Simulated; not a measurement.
# CeThO4 (P4/mmm): an atom of O hops into a vacancy

One O atom is taken out of a 2×1×1 supercell of CeThO4 (P4/mmm). How high is the barrier for its neighbour O9, 2.73 Å away, to move into the hole?

Method: DFT PBE, scalar-relativistic, plane waves, PAW.

### Step 1. The structure to begin with

The cell holds 11 atoms (Ce2O7Th2): a = 7.842 Å, b = 3.921 Å, c = 5.542 Å, α = 90.00°, β = 90.00°, γ = 90.00°.

The empty site lies at (5.88, 0.00, 4.14) Å, and O9 starts at (5.88, 0.00, 1.41) Å.

Structure file:

```xyz
11
Lattice="7.8416 0.0000 0.0000 0.0000 3.9208 0.0000 0.0000 0.0000 5.5416" Properties=species:S:1:pos:R:3 pbc="T T T"
Ce    1.9604    1.9604    2.7708
O     0.0000    1.9604    4.1356
O     1.9604    0.0000    1.4060
O     0.0000    1.9604    1.4060
O     1.9604    0.0000    4.1356
Th    0.0000    0.0000    0.0000
Ce    5.8812    1.9604    2.7708
O     3.9208    1.9604    4.1356
O     5.8812    0.0000    1.4060
O     3.9208    1.9604    1.4060
Th    3.9208    0.0000    0.0000
```

It repeats 2×1×1 times the cell relaxed before (14.198 Å³/atom at 0.01 GPa).

### Step 2. The supercell without the vacancy, for reference

input.yaml reads:

```yaml
crystal:
  lattice:
    - [7.841636778, 0.0, 0.0]
    - [0.0, 3.920818389, 0.0]
    - [0.0, 0.0, 5.5415559374]
  atoms:
    - { symbol: Ce, position: [0.25, 0.5, 0.5] }
    - { symbol: O, position: [0.0, 0.5, 0.7462871815] }
    - { symbol: O, position: [0.25, 0.0, 0.2537128185] }
    - { symbol: O, position: [0.0, 0.5, 0.2537128185] }
    - { symbol: O, position: [0.25, 0.0, 0.7462871815] }
    - { symbol: Th, position: [0.0, 0.0, 0.0] }
    - { symbol: Ce, position: [0.75, 0.5, 0.5] }
    - { symbol: O, position: [0.5, 0.5, 0.7462871815] }
    - { symbol: O, position: [0.75, 0.0, 0.2537128185] }
    - { symbol: O, position: [0.5, 0.5, 0.2537128185] }
    - { symbol: O, position: [0.75, 0.0, 0.7462871815] }
    - { symbol: Th, position: [0.5, 0.0, 0.0] }
basis:
  ecutwfc: 420
  ecutrho_ratio: 4
kpoints:
  mp_grid: { grid: [2, 4, 3] }
hamiltonian:
  xc: pbe
scf:
  occupations: { method: gaussian, width: 0.05 }
output:
  forces: true
  stress: true
  eigenvalues: true
```

Command:

```bash
$ dft run input.yaml --threads 8 --pin off --max-ram 12288MiB --backend cpu --events-out ev --progress --plain --runs-dir out
```

Standard output, cut to the lines that bear on the results:

```text
Warning: RAYON_NUM_THREADS=8 ignored (pool sized by the plan → 8); use --threads N
band count auto-derived: 67 (N_el = 96.0; filled up to band 48; 60 by the electrons, moments and atoms)
[...]
Pseudopotentials: kind: paw
Pseudopotential: Ce, paw, valence charge 12, recommended cutoff 420 eV (normal), Ce.paw
Pseudopotential: O, paw, valence charge 6, recommended cutoff 420 eV (normal), O.paw
Pseudopotential: Th, paw, valence charge 12, recommended cutoff 420 eV (normal), Th.paw
Functional definition: PBE
[...]
Crystal: 12 atoms, lattice volume = 170.379 Å³
Basis set: ecut = 420 eV, 3349 PW (Γ), exchange–correlation on 108×54×80 points (8 copies of the dense FFT grid, shifted against one another)
Bands: 67, of which v1, the nominal top of the filled ones, is band 48 counted from 1 (47 counted from 0)
Symmetry: 16 space group operations
Space group: P4/mmm (ITA 123), of the structure as read, at distance tolerance 5.5e-5 Å
k-points: 12 of 24
[...]
SCF iter   1: F=—  HF=-44182.055873 eV  |F-HF|=—  |Δ(HF+E_count)|=         —  Δρ=7.40e-3  dr2=1.08e-1  ethr=1.77e-3  ⟨swp⟩=5.8  Hψ=3377  notcnv=0  defer=2
[...]
SCF iter   9: F=-44182.053948 eV  HF=-44182.053948 eV  |F-HF|=1.11e-8  |Δ(HF+E_count)|=   1.27e-7  Δρ=4.97e-6  dr2=5.06e-8  ethr=1.04e-10  ⟨swp⟩=12.8  Hψ=3348  notcnv=0
[...]
SCF converged after 9 iterations
Free energy (F): -44182.053948 eV
[...]
E sigma→0 (E₀):  -44182.053948 eV
Fermi energy:    12.030747 eV
[...]
--- Forces (eV/Å), atoms counted from 1 ---
  atom   1  Ce     0.00000000     0.00000000     0.00000000
  atom   2  O      0.00000000     0.00000000     0.00029817
  atom   3  O      0.00000000     0.00000000    -0.00028760
  atom   4  O      0.00000000    -0.00000000    -0.00029817
  atom   5  O      0.00000000    -0.00000000     0.00028760
  atom   6  Th     0.00000000     0.00000000    -0.00000000
  atom   7  Ce     0.00000000     0.00000000     0.00000000
  atom   8  O      0.00000000     0.00000000     0.00029817
[...]
--- Stress (GPa, compression-positive) ---
        0.007579       0.000000       0.000000
        0.000000       0.007491       0.000000
        0.000000       0.000000       0.019763
  P = ⅓ Tr σ = 0.0116 GPa (0.116 kbar)
--- Band table (eV; the first three rows and the last of 12) ---
[...]
```

Run time: 1.7 s. Hardware: 8 threads of Arm Neoverse V2, shared host; peak memory 0.88 GiB.

Result: volume 14.198 Å³/atom, pressure 0.01 GPa, gap on the mesh 1.70 eV.

### Step 3. Relaxing the first end

Changes to input.yaml since step 2:

```diff
@@ -16,3 +16,2 @@
     - { symbol: O, position: [0.5, 0.5, 0.2537128185] }
-    - { symbol: O, position: [0.75, 0.0, 0.7462871815] }
     - { symbol: Th, position: [0.5, 0.0, 0.0] }
@@ -31 +30,4 @@
   eigenvalues: true
+relax:
+  f_tol: 0.03
+  max_steps: 30
```

Command:

```bash
$ dft run input.yaml --threads 8 --pin off --max-ram 12288MiB --backend cpu --events-out ev --progress --plain --runs-dir out
```

Standard output, cut to the lines that bear on the results:

```text
Warning: output.stress: scf.convergence.dr2_threshold = 1e-7 eV (the SCF's general default) is looser than the 1.1e-9 eV advised for a printed stress (1e-10 eV for each atom of the cell: 11). What an SCF threshold leaves in a stress goes as its square root, and in the free energy as the [...]
Warning: RAYON_NUM_THREADS=8 ignored (pool sized by the plan → 8); use --threads N
band count auto-derived: 64 (N_el = 90.0; filled up to band 45; 56 by the electrons, moments and atoms)
[...]
[... 5 set-up lines as earlier in the session ...]
[...]
Crystal: 11 atoms, lattice volume = 170.379 Å³
Basis set: ecut = 420 eV, 3349 PW (Γ), exchange–correlation on 108×54×80 points (8 copies of the dense FFT grid, shifted against one another)
Bands: 64, of which v1, the nominal top of the filled ones, is band 45 counted from 1 (44 counted from 0)
Symmetry: 4 space group operations
Space group: Pmm2 (ITA 25), of the structure as read, at distance tolerance 5.5e-5 Å
k-points: 12 of 24 (time reversal used)
[...]
SCF iter   1: F=—  HF=-43611.724695 eV  |F-HF|=—  |Δ(HF+E_count)|=         —  Δρ=2.01e-2  dr2=1.09e0  ethr=1.77e-3  ⟨swp⟩=5.8  Hψ=3196  notcnv=0  defer=2
[...]
relax step   1: F+E_penalty+E_count = -43611.68343605 eV  Δ(F+E_penalty+E_count) = +0.000e0 eV  max|allowed force component| = 1.512e0 eV/Å  Δτ_max = 0.0000 Å  (8 SCF iters, dr2 threshold 2.25e-5 eV, accepted)
[...]
relax step   2: F+E_penalty+E_count = -43611.95538741 eV  Δ(F+E_penalty+E_count) = -2.720e-1 eV  max|allowed force component| = 1.564e0 eV/Å  Δτ_max = 0.1948 Å  (24 SCF iters, dr2 threshold 1.00e-4 eV, accepted)
[...]
relax step   3: F+E_penalty+E_count = -43612.15108029 eV  Δ(F+E_penalty+E_count) = -1.957e-1 eV  max|allowed force component| = 5.379e-1 eV/Å  Δτ_max = 0.0791 Å  (16 SCF iters, dr2 threshold 1.00e-4 eV, accepted)
[...]
SCF iter   3: F=—  HF=-43612.176766 eV  |F-HF|=—  |Δ(HF+E_count)|=   7.45e-5  Δρ=3.22e-3  dr2=1.24e-2  ethr=1.41e-5  ⟨swp⟩=2.1  Hψ=1371  notcnv=0  defer=61
```

### Step 4. The log goes on: one O removed, atoms relaxed

The log, continued:

```text
SCF iter   4: F=—  HF=-43612.174855 eV  |F-HF|=—  |Δ(HF+E_count)|=   1.91e-3  Δρ=1.02e-3  dr2=1.43e-3  ethr=1.38e-5  ⟨swp⟩=1.0  Hψ=740  notcnv=0  defer=61
SCF iter   5: F=—  HF=-43612.174692 eV  |F-HF|=—  |Δ(HF+E_count)|=   1.63e-4  Δρ=5.14e-4  dr2=3.11e-4  ethr=1.59e-6  ⟨swp⟩=2.1  Hψ=1123  notcnv=0  defer=61
SCF iter   6: F=—  HF=-43612.174654 eV  |F-HF|=—  |Δ(HF+E_count)|=   3.81e-5  Δρ=1.92e-4  dr2=9.29e-5  ethr=3.45e-7  ⟨swp⟩=1.1  Hψ=708  notcnv=0  defer=61
SCF iter   7: F=—  HF=-43612.174665 eV  |F-HF|=—  |Δ(HF+E_count)|=   1.08e-5  Δρ=1.26e-4  dr2=3.60e-5  ethr=3.80e-8  ⟨swp⟩=12.4  Hψ=3379  notcnv=0
SCF iter   8: F=-43612.174654 eV  HF=-43612.174664 eV  |F-HF|=9.50e-6  |Δ(HF+E_count)|=   1.47e-6  Δρ=6.84e-5  dr2=1.21e-5  ethr=3.80e-8  ⟨swp⟩=5.8  Hψ=2541  notcnv=0
SCF 4 converged in 8 iterations: F = -43612.174654 eV  dr2 = 1.21e-5
relax step   4: F+E_penalty+E_count = -43612.17465400 eV  Δ(F+E_penalty+E_count) = -2.357e-2 eV  max|allowed force component| = 2.351e-1 eV/Å  Δτ_max = 0.0280 Å  (8 SCF iters, dr2 threshold 3.42e-5 eV, accepted)
SCF iter   1: F=—  HF=-43612.184335 eV  |F-HF|=—  |Δ(HF+E_count)|=         —  Δρ=2.97e-3  dr2=2.33e-2  ethr=2.71e-4  ⟨swp⟩=2.3  Hψ=1366  notcnv=0  defer=62
preconditioner: auto → LDOS  [metal: Δε(μ)=0.013 eV  Ē_g=11.709 eV  σ=0.050 eV  W_gap=0.15  n_scr=44 (ndim 8)  ℏωp=25.8 eV  f_vac=0.027  D(μ)=23.86/eV (n_scr^D=366)  β→1.0]
SCF iter   2: F=—  HF=-43612.183211 eV  |F-HF|=—  |Δ(HF+E_count)|=   1.12e-3  Δρ=1.48e-3  dr2=4.20e-3  ethr=2.59e-5  ⟨swp⟩=2.0  Hψ=1477  notcnv=0  defer=62
SCF iter   3: F=—  HF=-43612.182733 eV  |F-HF|=—  |Δ(HF+E_count)|=   4.78e-4  Δρ=9.88e-4  dr2=2.03e-3  ethr=4.67e-6  ⟨swp⟩=2.0  Hψ=1354  notcnv=0  defer=62
SCF iter   4: F=—  HF=-43612.182893 eV  |F-HF|=—  |Δ(HF+E_count)|=   1.61e-4  Δρ=1.30e-3  dr2=1.49e-3  ethr=2.25e-6  ⟨swp⟩=1.2  Hψ=709  notcnv=0  defer=62
SCF iter   5: F=—  HF=-43612.182545 eV  |F-HF|=—  |Δ(HF+E_count)|=   3.48e-4  Δρ=2.71e-4  dr2=1.83e-4  ethr=1.66e-6  ⟨swp⟩=1.0  Hψ=706  notcnv=0  defer=62
SCF iter   6: F=—  HF=-43612.182541 eV  |F-HF|=—  |Δ(HF+E_count)|=   3.87e-6  Δρ=8.89e-5  dr2=1.55e-5  ethr=2.03e-7  ⟨swp⟩=1.2  Hψ=711  notcnv=0  defer=62
SCF iter   7: F=-43612.182540 eV  HF=-43612.182542 eV  |F-HF|=1.22e-6  |Δ(HF+E_count)|=   2.55e-7  Δρ=2.91e-5  dr2=1.61e-6  ethr=7.26e-9  ⟨swp⟩=12.2  Hψ=3554  notcnv=0
SCF 5 converged in 7 iterations: F = -43612.182540 eV  dr2 = 1.61e-6
relax step   5: F+E_penalty+E_count = -43612.18254046 eV  Δ(F+E_penalty+E_count) = -7.886e-3 eV  max|allowed force component| = 5.267e-2 eV/Å  Δτ_max = 0.0209 Å  (7 SCF iters, dr2 threshold 6.54e-6 eV, accepted)
SCF iter   1: F=—  HF=-43612.183988 eV  |F-HF|=—  |Δ(HF+E_count)|=         —  Δρ=4.06e-3  dr2=5.32e-2  ethr=6.28e-5  ⟨swp⟩=2.0  Hψ=1345  notcnv=0  defer=57
preconditioner: auto → LDOS  [metal: Δε(μ)=0.002 eV  Ē_g=11.700 eV  σ=0.050 eV  W_gap=0.02  n_scr=44 (ndim 8)  ℏωp=25.8 eV  f_vac=0.027  D(μ)=27.52/eV (n_scr^D=462)  β→1.0]
SCF iter   2: F=—  HF=-43612.183586 eV  |F-HF|=—  |Δ(HF+E_count)|=   4.02e-4  Δρ=1.25e-3  dr2=3.20e-3  ethr=5.91e-5  ⟨swp⟩=2.0  Hψ=969  notcnv=0  defer=60
SCF iter   3: F=—  HF=-43612.183883 eV  |F-HF|=—  |Δ(HF+E_count)|=   2.97e-4  Δρ=2.21e-3  dr2=8.53e-3  ethr=3.56e-6  ⟨swp⟩=2.2  Hψ=1100  notcnv=0  defer=60
SCF iter   4: F=—  HF=-43612.183678 eV  |F-HF|=—  |Δ(HF+E_count)|=   2.06e-4  Δρ=1.63e-3  dr2=5.49e-3  ethr=3.56e-6  ⟨swp⟩=2.0  Hψ=718  notcnv=0  defer=60
SCF iter   5: F=—  HF=-43612.183355 eV  |F-HF|=—  |Δ(HF+E_count)|=   3.23e-4  Δρ=2.00e-4  dr2=7.27e-5  ethr=3.56e-6  ⟨swp⟩=1.4  Hψ=711  notcnv=0  defer=60
SCF iter   6: F=—  HF=-43612.183474 eV  |F-HF|=—  |Δ(HF+E_count)|=   1.19e-4  Δρ=1.37e-4  dr2=4.27e-5  ethr=8.08e-8  ⟨swp⟩=2.2  Hψ=1165  notcnv=0  defer=60
SCF iter   7: F=—  HF=-43612.183472 eV  |F-HF|=—  |Δ(HF+E_count)|=   1.56e-6  Δρ=1.03e-4  dr2=2.78e-5  ethr=4.74e-8  ⟨swp⟩=1.4  Hψ=751  notcnv=0  defer=60
SCF iter   8: F=—  HF=-43612.183471 eV  |F-HF|=—  |Δ(HF+E_count)|=   1.44e-6  Δρ=7.38e-5  dr2=1.44e-5  ethr=3.09e-8  ⟨swp⟩=1.5  Hψ=712  notcnv=0  defer=60
SCF iter   9: F=—  HF=-43612.183470 eV  |F-HF|=—  |Δ(HF+E_count)|=   8.76e-7  Δρ=4.37e-5  dr2=5.49e-6  ethr=1.60e-8  ⟨swp⟩=2.0  Hψ=721  notcnv=0  defer=60
SCF iter  10: F=—  HF=-43612.183470 eV  |F-HF|=—  |Δ(HF+E_count)|=   2.33e-8  Δρ=1.10e-5  dr2=2.71e-7  ethr=6.09e-9  ⟨swp⟩=1.4  Hψ=711  notcnv=0  defer=60
SCF iter  11: F=—  HF=-43612.183470 eV  |F-HF|=—  |Δ(HF+E_count)|=   5.47e-8  Δρ=6.27e-6  dr2=1.26e-7  ethr=1.11e-10  ⟨swp⟩=11.6  Hψ=3207  notcnv=0
SCF iter  12: F=-43612.183470 eV  HF=-43612.183470 eV  |F-HF|=9.86e-8  |Δ(HF+E_count)|=   1.62e-8  Δρ=8.00e-6  dr2=7.04e-8  ethr=1.11e-10  ⟨swp⟩=4.0  Hψ=2376  notcnv=0
SCF 6 converged in 12 iterations: F = -43612.183470 eV  dr2 = 7.04e-8
relax step   6: F+E_penalty+E_count = -43612.18346983 eV  Δ(F+E_penalty+E_count) = -9.294e-4 eV  max|allowed force component| = 1.604e-2 eV/Å  Δτ_max = 0.0102 Å  (12 SCF iters, accepted)
SCF converged after 12 iterations
Free energy (F): -43612.183470 eV
Harris-Foulkes:  -43612.183470 eV  (|F-HF|=9.86e-8)
Internal energy: -43612.151410 eV  (E = F + TS)
E sigma→0 (E₀):  -43612.167440 eV
Entropy (-TS):   -0.032060 eV (-2.915 meV/atom)
Fermi energy:    13.806499 eV
--- Per-component energies (eV) ---
  E_band       = 55.889584
  E_kinetic    = 2445.892963
  E_local      = -3922.242184  (includes V_loc(G=0)·N_el)
  E_nonlocal   = 556.130914
  E_hartree    = 1384.466978
  E_xc         = -1754.310993
  E_vxc        = -1526.797910  (∫ρ·V_xc dr)
  E_paw        = -36154.965585  (= ΣΔE_a)
  E_vpaw       = -266.043625  (= ΣTr[D̂ρ^β])
  E_aug_tail   = 0.017018  (compensation charges beyond the density's cutoff)
  E_ewald      = -6167.140521
  E_smearing   = -0.032060  (= −TS)
  E_closure    = 0.000000  (closes the sum)
  Σ components = -43612.183470   (vs F -43612.183470, Δ=0.00e0)
--- Forces (eV/Å), atoms counted from 1 ---
  atom   1  Ce     0.00000000     0.00000000    -0.01501152
  atom   2  O      0.00960884     0.00000000     0.00188794
  atom   3  O      0.00000000     0.00000000    -0.00362409
  atom   4  O     -0.00585760     0.00000000    -0.00014563
  atom   5  O      0.00000000     0.00000000     0.00223799
  atom   6  Th     0.01265270     0.00000000    -0.00060464
  atom   7  Ce     0.00000000     0.00000000     0.01604089
  atom   8  O     -0.00960884     0.00000000     0.00188794
  atom   9  O      0.00000000     0.00000000    -0.00186211
  atom  10  O      0.00585760     0.00000000    -0.00014563
  atom  11  Th    -0.01265270     0.00000000    -0.00060464
  max |Σ_I F_I| component: 5.65e-5 eV/Å
--- Stress (GPa, compression-positive) ---
        4.489341       0.000000       0.000000
        0.000000       1.638972       0.000000
        0.000000       0.000000       5.013171
  P = ⅓ Tr σ = 3.7138 GPa (37.138 kbar)
--- Band table (eV; the first three rows and the last of 12) ---
  k-point 0: bands = ["-25.5848", "-25.5388", "-21.1177", "-20.9477", "-7.7412", "-7.2548", "-6.9208", "-6.2478", "-6.1965", "-5.4736", "-5.1523", "-4.0919", "-4.0532", "-3.7176", "-3.5533", "-3.4707", "-3.4615", "-3.3865", "-3.0333", "-2.3619", "-2.2483", "-1.9275", "-0.7176", "6.9154", "7.1697", "7.1940", "7.2119", "8.0428", "8.1480", "8.4302", "8.5284", "8.6850", "8.8136", "9.2560", "9.2877", "9.4526", "9.6365", "9.6877", "9.7491", "9.9108", "10.0072", "10.1910", "10.2717", "10.6170", "13.3023", "13.8069", "13.8739", "13.8982", "13.9729", "14.0210", "14.1215", "14.1444", "14.2109", "14.2207", "14.2434", "14.2788", "14.3854", "14.3862", "14.9145", "15.3455", "15.9117", "16.1404", "16.2945", "16.3190"]
  k-point 1: bands = ["-25.5840", "-25.5386", "-21.1195", "-20.9479", "-7.5804", "-7.3145", "-7.2481", "-6.3262", "-5.6344", "-5.5781", "-5.1925", "-3.9560", "-3.9480", "-3.7148", "-3.6222", "-3.5749", "-3.5502", "-3.5119", "-3.3521", "-2.6320", "-1.6664", "-1.5054", "-1.1367", "7.4228", "7.4926", "7.5046", "7.6894", "7.8757", "7.9201", "8.1321", "8.2441", "8.5913", "8.8100", "8.8322", "9.1766", "9.2122", "9.5198", "9.8091", "9.8259", "9.8484", "10.0078", "10.2076", "10.3467", "10.3670", "13.5737", "13.8097", "13.8723", "13.9042", "13.9172", "13.9873", "14.1239", "14.1520", "14.2280", "14.2300", "14.2440", "14.3075", "14.3211", "14.3845", "15.0068", "15.6708", "15.9852", "16.0991", "16.3147", "16.4281"]
  k-point 2: bands = ["-25.5636", "-25.5183", "-21.0917", "-20.9250", "-7.6298", "-7.3391", "-7.2943", "-6.5446", "-6.3021", "-5.9217", "-5.5580", "-3.9926", "-3.9851", "-3.9262", "-3.8475", "-3.5110", "-3.3137", "-3.0316", "-2.9748", "-2.3848", "-1.6348", "-1.2833", "-1.1064", "7.2798", "7.3178", "7.5613", "7.7677", "7.9411", "7.9752", "8.5228", "8.8119", "8.9552", "8.9806", "9.1585", "9.2924", "9.5348", "9.5860", "9.6591", "9.7448", "9.9243", "9.9889", "10.1880", "10.3536", "10.4753", "13.6381", "13.8549", "13.8741", "13.9258", "13.9651", "13.9870", "14.0027", "14.1114", "14.1241", "14.2268", "14.2707", "14.2926", "14.3666", "14.3934", "14.8874", "15.5695", "15.7735", "15.7937", "16.4029", "16.4478"]
  k-point 11: bands = ["-25.5299", "-25.5098", "-21.0606", "-20.9064", "-7.4406", "-7.3745", "-7.3704", "-7.1395", "-6.7026", "-6.1707", "-6.0500", "-4.0066", "-3.9281", "-3.8730", "-3.8324", "-3.7331", "-3.0182", "-2.8891", "-2.5266", "-2.0131", "-1.5938", "-1.2906", "-1.1835", "7.7528", "7.8168", "8.0494", "8.0747", "8.2556", "8.4319", "8.4550", "8.6993", "8.7657", "8.9332", "9.0541", "9.0826", "9.5325", "9.6965", "9.6992", "9.8437", "10.0815", "10.1153", "10.1325", "10.2212", "10.4175", "13.8171", "13.8409", "13.8499", "13.9140", "13.9778", "13.9856", "14.0510", "14.0765", "14.1433", "14.2088", "14.2414", "14.2714", "14.3667", "14.4208", "14.5536", "15.4258", "15.5605", "15.9257", "16.0055", "16.3823"]
--- Relaxed structure (6 steps of the walk, 6 accepted, 0 SCFs on fresh bases) ---
  F+E_penalty+E_count = -43612.18346983 eV   max|allowed force component| = 1.604e-2 eV/Å
  atoms:
    - { symbol: Ce, position: [0.24999999999999997, 0.49999999999999994, 0.5028958147463743] }
    - { symbol: O, position: [-0.028156455292564286, 0.49999999999999994, 0.7547361296158019] }
    - { symbol: O, position: [0.24999999999999997, 0.0, 0.25272152626464384] }
    - { symbol: O, position: [0.007281582917437229, 0.49999999999999994, 0.24912429150205923] }
    - { symbol: O, position: [0.24999999999999997, 0.0, 0.7569631125952053] }
    - { symbol: Th, position: [0.008662110587679557, 0.0, 0.009078897522043126] }
    - { symbol: Ce, position: [0.7499999999999999, 0.49999999999999994, 0.47808118028450014] }
    - { symbol: O, position: [0.5281564552925643, 0.49999999999999994, 0.7547361296158019] }
    - { symbol: O, position: [0.7499999999999999, 0.0, 0.23717254732946766] }
    - { symbol: O, position: [0.4927184170825627, 0.49999999999999994, 0.24912429150205923] }
    - { symbol: Th, position: [0.4913378894123204, 0.0, 0.009078897522043128] }
```

Wall time 18 s (8 threads of Arm Neoverse V2, shared host); peak memory 0.8 GiB.

Relaxation path:

| step | energy from step 1 (eV/cell) | largest force component (eV/Å) |
| --- | --- | --- |
| 1 | 0.0000 | 1.5121 |
| 2 | -0.2720 | 1.5644 |
| 3 | -0.4676 | 0.5379 |
| 4 | -0.4912 | 0.2351 |
| 5 | -0.4991 | 0.0527 |
| 6 | -0.5000 | 0.0160 |

Step 1 is the start.

The largest move, 0.23 Å, is shared by several atoms, O2 among them.

### Step 5. Relaxing the second end

O9 now sits on the site that was empty.

Changes to input.yaml since step 3:

```diff
@@ -14,3 +14,3 @@
     - { symbol: O, position: [0.5, 0.5, 0.7462871815] }
-    - { symbol: O, position: [0.75, 0.0, 0.2537128185] }
+    - { symbol: O, position: [0.75, 0.0, 0.7462871815] }
     - { symbol: O, position: [0.5, 0.5, 0.2537128185] }
```

Command:

```bash
$ dft run input.yaml --threads 8 --pin off --max-ram 12288MiB --backend cpu --events-out ev --progress --plain --runs-dir out
```

Standard output, cut to the lines that bear on the results:

```text
Warning: output.stress: scf.convergence.dr2_threshold = 1e-7 eV (the SCF's general default) is looser than the 1.1e-9 eV advised for a printed stress (1e-10 eV for each atom of the cell: 11). What an SCF threshold leaves in a stress goes as its square root, and in the free energy as the [...]
Warning: RAYON_NUM_THREADS=8 ignored (pool sized by the plan → 8); use --threads N
band count auto-derived: 64 (N_el = 90.0; filled up to band 45; 56 by the electrons, moments and atoms)
[...]
[... 5 set-up lines as earlier in the session ...]
[...]
Crystal: 11 atoms, lattice volume = 170.379 Å³
Basis set: ecut = 420 eV, 3349 PW (Γ), exchange–correlation on 108×54×80 points (8 copies of the dense FFT grid, shifted against one another)
Bands: 64, of which v1, the nominal top of the filled ones, is band 45 counted from 1 (44 counted from 0)
[... 2 set-up lines as earlier in the session ...]
k-points: 12 of 24 (time reversal used)
[...]
SCF iter   1: F=—  HF=-43611.724673 eV  |F-HF|=—  |Δ(HF+E_count)|=         —  Δρ=2.01e-2  dr2=1.09e0  ethr=1.77e-3  ⟨swp⟩=5.8  Hψ=3208  notcnv=0  defer=2
[...]
relax step   1: F+E_penalty+E_count = -43611.68343602 eV  Δ(F+E_penalty+E_count) = +0.000e0 eV  max|allowed force component| = 1.512e0 eV/Å  Δτ_max = 0.0000 Å  (8 SCF iters, dr2 threshold 2.25e-5 eV, accepted)
[...]
relax step   2: F+E_penalty+E_count = -43611.95539303 eV  Δ(F+E_penalty+E_count) = -2.720e-1 eV  max|allowed force component| = 1.565e0 eV/Å  Δτ_max = 0.1948 Å  (24 SCF iters, dr2 threshold 1.00e-4 eV, accepted)
[...]
relax step   3: F+E_penalty+E_count = -43612.15108380 eV  Δ(F+E_penalty+E_count) = -1.957e-1 eV  max|allowed force component| = 5.378e-1 eV/Å  Δτ_max = 0.0791 Å  (16 SCF iters, dr2 threshold 1.00e-4 eV, accepted)
[...]
SCF iter   3: F=—  HF=-43612.176761 eV  |F-HF|=—  |Δ(HF+E_count)|=   7.53e-5  Δρ=3.22e-3  dr2=1.24e-2  ethr=1.41e-5  ⟨swp⟩=2.1  Hψ=1371  notcnv=0  defer=61
```

(Continued in part 2 of 2.)
